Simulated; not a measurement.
# ZnS: under pressure, part 3 of 3

This session takes ZnS and sets out to follow cell and modes under pressure.

DFT PBEsol, scalar-relativistic, plane waves, PAW. Earlier steps stand in the parts before.

**5. Phonons at Γ at 15 GPa**

The COD entry's cell or inner coordinates are ideal or old and differ from later refinements, so a difference from it is no clean test against experiment.

Input file input.yaml:

```yaml
crystal:
  lattice:
    - [0.0, 2.55670828, 2.55670828]
    - [2.55670828, 0.0, 2.55670828]
    - [2.55670828, 2.55670828, 0.0]
  atoms:
    - { symbol: Zn, position: [0.25, 0.25, 0.25] }
    - { symbol: S, position: [0.0, 0.0, 0.0] }
basis:
  ecutwfc: 420
kpoints:
  mp_grid: { grid: [10, 10, 10] }
hamiltonian:
  xc: pbesol
scf:
  occupations: { method: fixed }
output:
  eigenvalues: true
phonons:
  method: dfpt
  dielectric: true
  rigid_motions: translations
  eigenvectors: true
```

Started as:

```bash
$ dft run input.yaml --threads 1 --pin off --max-ram 2560MiB --backend cpu --events-out ev --progress --plain --runs-dir out
```

Output:

```text
Warning: RAYON_NUM_THREADS=1 ignored (pool sized by the plan → 1); use --threads N
Engine: dft, aarch64-unknown-linux-gnu
Pseudopotentials: kind: paw
Pseudopotential: Zn, paw, valence charge 12, recommended cutoff 420 eV (normal), Zn.paw
Pseudopotential: S, paw, valence charge 6, recommended cutoff 420 eV (normal), S.paw
Functional definition: PBEsol
  exchange = pbesol_x
  correlation = pbesol_c
Crystal: 2 atoms, lattice volume = 33.425 Å³
Basis set: ecut = 420 eV, 645 PW (Γ), exchange–correlation on 50×50×50 points (8 copies of the dense FFT grid, shifted against one another)
Bands: 13, of which v1, the nominal top of the filled ones, is band 9 counted from 1 (8 counted from 0)
Symmetry: 24 space group operations
k-points: 171 of 1000 (irreducible under 4 space group operations, time reversal used)
Non-local potential: Zn, projectors of the file, l = 0: 2, l = 1: 2, l = 2: 3, l = 3: 1
Non-local potential: S, projectors of the file, l = 0: 2, l = 1: 2, l = 2: 2
PAW form: soft (Blöchl's): semilocal exchange-correlation on the pseudo side does not see the compensation charge
PAW frozen core: Zn, regenerated for the run's functional, and the local potential with it (the file was generated under x = pbe(κ = 0.804, μ = 0.2195149727645171), c = pbe(β = 0.06672455060314922))
PAW frozen core: S, regenerated for the run's functional, and the local potential with it (the file was generated under x = pbe(κ = 0.804, μ = 0.2195149727645171), c = pbe(β = 0.06672455060314922))
PAW one-centre angular grid: Zn, 590 points (default); XC on 64 Gauss nodes
PAW one-centre angular grid: S, 110 points (default); XC on 64 Gauss nodes
Initial density: superposition of atomic densities (neutral atoms: chi_scale 0, normalization atom), corrected by the library's trained network
Initial wavefunctions: pseudopotential atomic-orbital guess
Functional: x = pbesol(κ = 0.804, μ = 0.12345679012345678), c = pbesol(β = 0.046)
SCF iter   1: F=—  HF=-4167.238447 eV  |F-HF|=—  |Δ(HF+E_count)|=         —  Δρ=5.98e-3  dr2=1.10e-2  ethr=1.77e-3  ⟨swp⟩=4.8  Hψ=12241  notcnv=0  defer=312
preconditioner: auto → none  [insulator: Δε(μ)=2.654 eV  Ē_g=12.963 eV  n_scr=14 (ndim 8)  ℏωp=27.2 eV  f_vac=0.005  ε∞_Penn≈5.4]
SCF iter   2: F=—  HF=-4167.234552 eV  |F-HF|=—  |Δ(HF+E_count)|=   3.89e-3  Δρ=1.10e-3  dr2=3.07e-4  ethr=6.10e-5  ⟨swp⟩=2.0  Hψ=5299  notcnv=0  defer=334
SCF iter   3: F=—  HF=-4167.234571 eV  |F-HF|=—  |Δ(HF+E_count)|=   1.92e-5  Δρ=1.23e-3  dr2=2.69e-4  ethr=1.71e-6  ⟨swp⟩=2.0  Hψ=3976  notcnv=0  defer=334
SCF iter   4: F=—  HF=-4167.234527 eV  |F-HF|=—  |Δ(HF+E_count)|=   4.45e-5  Δρ=2.98e-4  dr2=1.25e-5  ethr=1.50e-6  ⟨swp⟩=2.0  Hψ=3878  notcnv=0  defer=311
SCF iter   5: F=—  HF=-4167.234544 eV  |F-HF|=—  |Δ(HF+E_count)|=   1.72e-5  Δρ=2.44e-5  dr2=1.03e-7  ethr=6.93e-8  ⟨swp⟩=2.4  Hψ=3762  notcnv=0
SCF iter   6: F=—  HF=-4167.234544 eV  |F-HF|=—  |Δ(HF+E_count)|=   3.20e-8  Δρ=4.49e-6  dr2=5.30e-9  ethr=5.74e-10  ⟨swp⟩=2.0  Hψ=3360  notcnv=0
SCF iter   7: F=-4167.234544 eV  HF=-4167.234544 eV  |F-HF|=4.55e-11  |Δ(HF+E_count)|=   1.04e-9  Δρ=5.71e-7  dr2=4.23e-11  ethr=1.00e-12  ⟨swp⟩=5.7  Hψ=13582  notcnv=0
SCF 1 converged in 7 iterations: F = -4167.234544 eV  dr2 = 4.23e-11
NSCF: frozen V_eff on 2 k-points
DFPT response loops at Γ: preconditioner auto → none (the input reference at scf.mixing.eps_inf says where Resta's filter doesn't serve); β = 0.50; Broyden in place of MSR1
── the response to a field inside a basis, on 10×10×10 k-points: an SCF that follows is theirs, and a resumed run solves both again ──
Bands: 10, of which v1, the nominal top of the filled ones, is band 9 counted from 1 (8 counted from 0)
k-points: 110 of 1000 (irreducible under 6 space group operations, time reversal used)
Initial density: handed on by an earlier stage of this run
Initial wavefunctions: pseudopotential atomic-orbital guess (no wavefunctions were taken with the density)
Eigensolver: Dense (110 Hₖ)
SCF iter   1: F=—  HF=-4167.234214 eV  |F-HF|=—  |Δ(HF+E_count)|=         —  Δρ=2.25e-4  dr2=5.30e-6  ethr=1.00e-1
preconditioner: auto → none  [insulator: Δε(μ)=2.938 eV  Ē_g=10.622 eV  n_scr=14 (ndim 8)  ℏωp=27.2 eV  f_vac=0.003  ε∞_Penn≈7.6]
SCF iter   2: F=—  HF=-4167.234213 eV  |F-HF|=—  |Δ(HF+E_count)|=   9.68e-7  Δρ=2.45e-4  dr2=9.08e-6  ethr=2.94e-8
SCF iter   3: F=—  HF=-4167.234215 eV  |F-HF|=—  |Δ(HF+E_count)|=   2.08e-6  Δρ=1.20e-4  dr2=3.46e-6  ethr=2.94e-8
SCF iter   4: F=-4167.234213 eV  HF=-4167.234213 eV  |F-HF|=3.12e-9  |Δ(HF+E_count)|=   2.42e-6  Δρ=1.07e-5  dr2=1.63e-8  ethr=1.92e-8
SCF 1 converged in 4 iterations: F = -4167.234213 eV  dr2 = 1.63e-8
DFPT response loops at Γ: mixed as the last ones told, above
SCF converged after 7 iterations
Free energy (F): -4167.234544 eV
Harris-Foulkes:  -4167.234544 eV  (|F-HF|=4.55e-11)
Internal energy: -4167.234544 eV  (E = F + TS)
E sigma→0 (E₀):  -4167.234544 eV
Fermi energy:    8.061033 eV
--- Per-component energies (eV) ---
  E_band       = 33.040064
  E_kinetic    = 242.953297
  E_local      = -1931.108496  (includes V_loc(G=0)·N_el)
  E_nonlocal   = 642.611054
  E_hartree    = 809.789240
  E_xc         = -234.581966
  E_vxc        = -143.516640  (∫ρ·V_xc dr)
  E_paw        = -2373.150736  (= ΣΔE_a)
  E_vpaw       = -397.477141  (= ΣTr[D̂ρ^β])
  E_aug_tail   = -0.000349  (compensation charges beyond the density's cutoff)
  E_ewald      = -1324.605892
  E_core_change = 0.859304  (= ΣΔE_core)
  E_smearing   = -0.000000  (= −TS)
  E_closure    = 0.000000  (closes the sum)
  Σ components = -4167.234544   (vs F -4167.234544, Δ=0.00e0)
--- Band table (eV; the first three rows and the last of 171) ---
  k-point 0: bands = ["-6.4104", "0.8570", "0.8570", "0.8570", "1.5726", "1.5726", "8.0610", "8.0610", "8.0610", "10.7658", "14.1383", "14.1383", "14.1383"]
  k-point 1: bands = ["-6.3100", "0.8448", "0.8762", "0.8762", "1.5703", "1.5703", "7.1722", "7.9274", "7.9274", "11.3659", "14.1363", "14.3514", "14.3514"]
  k-point 2: bands = ["-6.0294", "0.8303", "0.9234", "0.9234", "1.5694", "1.5694", "5.5777", "7.6102", "7.6102", "11.8523", "14.6911", "14.7585", "14.7585"]
  k-point 170: bands = ["-4.7198", "0.9663", "1.2005", "1.4680", "1.5070", "2.0673", "2.5668", "4.2364", "5.1119", "13.4553", "14.4933", "15.6253", "16.9993"]
--- Phonons (Γ-DFPT): 2 representative perturbations + reference, on 171 of 1000 k-points (Σ response iterations 6) ---
  k mesh reduced under 4 symmetry operations, with k and −k counted as one. Each operation leaves every solved perturbation unchanged. A smaller set is not considered because the run solves the response to a homogeneous field
  ASR residual: 5.149e-4 → 0.000e0 eV/Å²; symmetrization residual: 1.111e-7 eV/Å²
  ASR residual per site (eV/Å²): 8.47e-5 5.15e-4
  Γ frequencies (cm⁻¹): 0.00 0.00 0.00 351.38 351.38 351.38
  ε∞ (high-frequency dielectric tensor):
        6.147653     0.000000    -0.000000
        0.000000     6.147653     0.000000
       -0.000000     0.000000     6.147653
  ε⁰ (static dielectric tensor: ions relaxed, cell fixed):
        7.840973     0.000000    -0.000000
        0.000000     7.840973     0.000000
       -0.000000     0.000000     7.840973
  ε⁰ − ε∞ (ionic part):
        1.693320    -0.000000    -0.000000
       -0.000000     1.693320     0.000000
       -0.000000     0.000000     1.693320
  softest optical mode at Γ: 351.38 cm⁻¹; the repairs (sum rule, projections) moved no ω² at Γ by more than (2.09 cm⁻¹)²
  Born effective charges Z* (e; rows j = field, columns β = displacement):
    site 0:
         1.74785    0.00000   -0.00000
        -0.00000    1.74785    0.00000
        -0.00000    0.00000    1.74785
    site 1:
        -1.74785   -0.00000    0.00000
         0.00000   -1.74785   -0.00000
         0.00000   -0.00000   -1.74785
  Z* charge neutrality: 8.340e-5 e pre-enforcement
  solved inside a basis spanned on kpoints, on 10×10×10 k-points, its susceptibility summed on 14×14×14: ε∞ is read to err by 1.6e-2, Z* by 1.2e-2 e (field_mesh: kpoints solves on kpoints); Z* is corrected for what the basis lacks
  optical modes at Γ without the LO–TO term, one row a degenerate level:
      ω (cm⁻¹)  modes    IR ((D/Å)²/amu)
        351.38      3             9.8292
  optical modes at Γ + LO–TO along q̂ = [1.0000, 0.0000, 0.0000]:
      ω (cm⁻¹)  modes    IR ((D/Å)²/amu)
        351.38      2             6.5528
        396.83      1             3.2764
  optical modes at Γ + LO–TO along q̂ = [0.0000, 1.0000, 0.0000]:
      ω (cm⁻¹)  modes    IR ((D/Å)²/amu)
        351.38      2             6.5528
        396.83      1             3.2764
  optical modes at Γ + LO–TO along q̂ = [0.0000, 0.0000, 1.0000]:
      ω (cm⁻¹)  modes    IR ((D/Å)²/amu)
        351.38      2             6.5528
        396.83      1             3.2764
```

It took 79 s on 1 thread of Arm Neoverse V1, shared host; peak memory 0.58 GiB.

The optical modes at Γ, the three translations left out and without the macroscopic field of LO modes (i: imaginary):

| cm⁻¹ | THz | modes | IR intensity ((D/Å)²/amu) |
| --- | --- | --- | --- |
| 351 | 10.53 | 3 | 9.83 |

Born effective charges (e), diagonal parts, one row a distinct site:

| atom | Z*xx | Z*yy | Z*zz | mean |
| --- | --- | --- | --- | --- |
| Zn1 | 1.75 | 1.75 | 1.75 | 1.75 |
| S2 | -1.75 | -1.75 | -1.75 | -1.75 |

Each polar mode adds Δε = (4.92064×10⁷/V)·S/ν² along x (S its oscillator strength in e²/amu, ν in cm⁻¹, V = 33.43 Å³):

| ν (cm⁻¹) | S_xx | Δε |
| --- | --- | --- |
| 351.4 | 0.1420 | 1.69 |

The sum is 1.69; with ε∞,xx = 6.15 that makes 7.84, and the run's static tensor has 7.84.

For a wave vector along x the longitudinal modes lie at 397 cm⁻¹. The Lyddane–Sachs–Teller product Π(ν_LO/ν_TO)² = 1.28 matches ε0/ε∞ = 1.28.

**6. The pressures side by side**

– marks what wasn't computed in this session; modes, where two pressures or more have them, stand by rank, without the LO field. With fixed occupations a gap that closes under pressure can go unseen.

|  | 0 GPa | 5 GPa | 15 GPa |
| --- | --- | --- | --- |
| volume (Å³/atom) | 19.21 | 18.17 | 16.71 |
| gap on the mesh (eV) | 2.09 | 2.33 | 2.70 |
| ε∞, mean | 6.09 | 6.09 | 6.15 |
| ε0, mean | 9.0 | 8.4 | 7.8 |
| mode 1 (cm⁻¹) | 279 | 307 | 351 |

**7. Outcome**

The summary covers parts 1 to 3.

| quantity | value |
| --- | --- |
| optical modes at Γ (without the LO field) at 5 GPa | 307 cm⁻¹ |
| ε∞, principal values at 5 GPa | 6.09 |
| optical modes at Γ (without the LO field) at 15 GPa | 351 cm⁻¹ |
| ε∞, principal values at 15 GPa | 6.15 |
| volume at 15 GPa | 0.870 of that at rest |

In words: All optical modes at Γ at 5 GPa are real, so no distortion that keeps the cell lowers the energy to second order; that says nothing of other wave vectors. At 15 GPa the volume is 13.0 % smaller. The gap on the mesh goes from 2.09 to 2.70 eV. From 0 to 15 GPa the highest mode moves by +73 cm⁻¹ and the lowest goes from 279 to 351 cm⁻¹. Other phases may be more stable at such pressures.

These are semilocal Kohn-Sham gaps, which aren't the measured quantity. Such gaps usually fall short of the measured ones.
